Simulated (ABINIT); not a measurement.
The system is TaF3.

```
CELL_PARAMETERS angstrom
3.90120 0.00000 0.00000
0.00000 3.90120 0.00000
0.00000 0.00000 3.90120
ATOMIC_POSITIONS crystal
Ta 0.00000 0.00000 0.00000
F 0.00000 0.00000 0.50000
F 0.00000 0.50000 0.00000
F 0.50000 0.00000 0.00000
```

Base run:

- Program: ABINIT 10.8.3 (patched build)
- Functional: BLYP
- Potentials or basis: JTH PAW PBE v2.0
- Cutoff: 762 eV
- k mesh: 7 × 7 × 7
- Occupations: fermi-dirac, width 0.05 eV
- Spin: no spin polarisation

Its results: band gap on the k mesh none (metal or under the smearing width); pressure 28.0 GPa.

Question: After a change of settings the same cell gave: band gap on the k mesh none (metal or under the smearing width); pressure 14.8 GPa. Which change was it?
A. functional from BLYP to PBEsol
B. functional from BLYP to LDA
C. functional from BLYP to SCAN
D. functional from BLYP to WC

Answer: B.

LDA binds more tightly than BLYP, so the same cell stands under less pressure.

Caveats: the PAW data sets were made with another functional, which shifts forces and pressure a little; spin-orbit coupling is left out, which moves the levels of the heavy elements; the atomic spheres overlap; the pressure on the cell as given is tens of GPa (some runs).

Timing: 12 timed runs behind this (inputs of 4 atoms) took 2 to 6.6 min of wall time each (median 2.6 min), on one thread of Arm Neoverse V1 or Intel Xeon Platinum 8488C (Sapphire Rapids). For example: PBEsol single point, 2 min; WC band structure, 2.3 min; PBEsol band structure, 2.6 min; SCAN band structure, 6.3 min. This isn't a like-for-like benchmark. The hosts were shared with other jobs.
